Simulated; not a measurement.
# Molecular dynamics of Tc4Ag3O16, charge -1

Input file:

```yaml
accuracy: low
crystal:
  lattice:
    - [5.408652, 0.0, 0.0]
    - [0.0, 5.408652, 0.0]
    - [0.0, 0.0, 12.0462]
  atoms:
    - { symbol: Tc, position: [-0.0013547, 0.48094733, 0.25502392] }
    - { symbol: Tc, position: [-0.0484012, -0.03001157, 0.01485992] }
    - { symbol: Ag, position: [0.51504458, -0.02765851, 0.25448895] }
    - { symbol: O, position: [0.30394455, 0.87431654, 0.65638963] }
    - { symbol: O, position: [0.06833648, 0.77957474, 0.91628492] }
    - { symbol: O, position: [0.16513213, 0.54991225, 0.13417392] }
    - { symbol: O, position: [0.44039167, 0.76019285, 0.42160067] }
    - { symbol: O, position: [0.20036065, 0.05452841, 0.10251218] }
    - { symbol: O, position: [0.2888578, 0.24900047, 0.82320082] }
    - { symbol: O, position: [0.33350907, 0.41601948, 0.57697396] }
    - { symbol: O, position: [0.167293, 0.29098328, 0.34243096] }
    - { symbol: Tc, position: [0.48554327, 0.02726299, 0.75770945] }
    - { symbol: Tc, position: [0.56669906, 0.55157913, 0.50553543] }
    - { symbol: Ag, position: [0.0403216, 0.50122975, 0.71430144] }
    - { symbol: Ag, position: [0.44898661, 0.48465778, -0.02041585] }
    - { symbol: O, position: [0.74130143, 0.30320938, 0.20978293] }
    - { symbol: O, position: [0.72960792, 0.31465765, 0.44097472] }
    - { symbol: O, position: [0.73818567, 0.16988401, 0.69773806] }
    - { symbol: O, position: [0.83821207, 0.24511805, 0.95822938] }
    - { symbol: O, position: [0.76071876, 0.69895308, 0.59832777] }
    - { symbol: O, position: [0.92032473, 0.75430369, 0.32067129] }
    - { symbol: O, position: [0.70209769, 0.81735942, 0.08527704] }
    - { symbol: O, position: [0.5571631, 0.82138606, 0.86076611] }
total_charge: -1
basis:
  ecutwfc: 600.0
kpoints:
  mp_grid: { grid: [2, 2, 1] }
hamiltonian:
  xc: pbe
  dispersion: d3bj
scf:
  occupations: { method: fermi_dirac, width: 0.05 }
  lower_state_search: "off"
md:
  timestep: 1
  n_steps: 400
  ensemble: nve
  temperature: 650.0
  initial_velocities: maxwell_boltzmann
  seed: 415034
```

Run as:

```bash
$ dft run input.yaml --threads 2 --pin off --max-ram 5120MiB --backend cpu --events-out ev --progress --plain --runs-dir out
```

It goes on from the last frame of an earlier run, with new velocities.

Output, in part (step lines):

```
md step     0: t =     0.00 fs  T =   650.0 K  F+E_penalty+E_count = -53427.68420255 eV  E_kin = 1.848418 eV  conserved = -53425.83578456 eV  (17 SCF iters)
[... lines left out ...]
```

The steps, from the saved trajectory:

```
time (fs)  T (K)  potential energy less start (eV)  conserved less start (meV/atom)
      0.0    650                             0.000                             0.00
     13.0    596                             0.153                            -0.01
     26.0    473                             0.506                             0.05
     39.0    604                             0.131                            -0.01
     52.0    586                             0.182                            -0.01
     65.0    489                             0.457                             0.01
     78.0    514                             0.388                             0.01
     91.0    497                             0.434                             0.02
    104.0    490                             0.456                            -0.01
    117.0    484                             0.473                            -0.01
    130.0    418                             0.660                             0.04
    143.0    385                             0.753                             0.01
    156.0    382                             0.761                             0.00
    169.0    423                             0.647                             0.02
    182.0    424                             0.643                             0.02
    195.0    427                             0.635                            -0.02
    208.0    415                             0.670                             0.01
    221.0    466                             0.524                             0.03
    234.0    521                             0.365                            -0.01
    247.0    433                             0.618                             0.03
    260.0    464                             0.530                             0.03
    273.0    626                             0.067                            -0.02
    286.0    618                             0.091                             0.02
    299.0    601                             0.141                             0.02
    312.0    572                             0.223                             0.02
    325.0    577                             0.209                             0.02
    338.0    617                             0.093                            -0.01
    351.0    497                             0.436                             0.05
    364.0    481                             0.482                             0.02
    377.0    579                             0.201                            -0.03
    390.0    542                             0.309                             0.04
```

All steps were run. The conserved energy stayed within 0.073 meV per atom of its start (net change -0.019 meV per atom), so the integration is sound. A run of 0.4 ps of so small a system gives no equilibrium averages. Limits of this set-up: coarse k mesh, low accuracy level, charged cell in a uniform background, uncorrected.

Mean squared displacements from the first frame to the last, about the centre of mass: Tc 0.12 Å², Ag 0.21 Å², O 0.23 Å².

Last frame:

```xyz
23
Lattice="5.4087 0.0000 0.0000 0.0000 5.4087 0.0000 0.0000 0.0000 12.0462" Properties=species:S:1:pos:R:3
Tc 0.137 2.434 2.905
Tc -0.148 0.026 0.061
Ag 3.158 -0.181 3.364
O 1.149 4.993 7.869
O 0.376 4.240 10.953
O 1.070 3.267 1.752
O 2.257 3.901 4.805
O 1.331 0.620 0.754
O 1.598 1.414 9.959
O 1.119 2.025 6.604
O 1.012 1.186 3.669
Tc 2.373 0.118 9.057
Tc 2.658 2.685 5.986
Ag 0.069 2.827 8.683
Ag 2.793 2.992 0.038
O 4.147 1.615 2.251
O 3.516 1.338 5.307
O 3.741 0.891 8.312
O 4.302 1.300 11.489
O 3.469 3.395 7.343
O 5.053 3.660 4.054
O 4.304 4.440 1.160
O 3.087 4.343 10.195
```

The run took 14 min on 2 threads of AMD EPYC 9B45 (Zen 5) (shared host), peak memory 1.4 GiB.
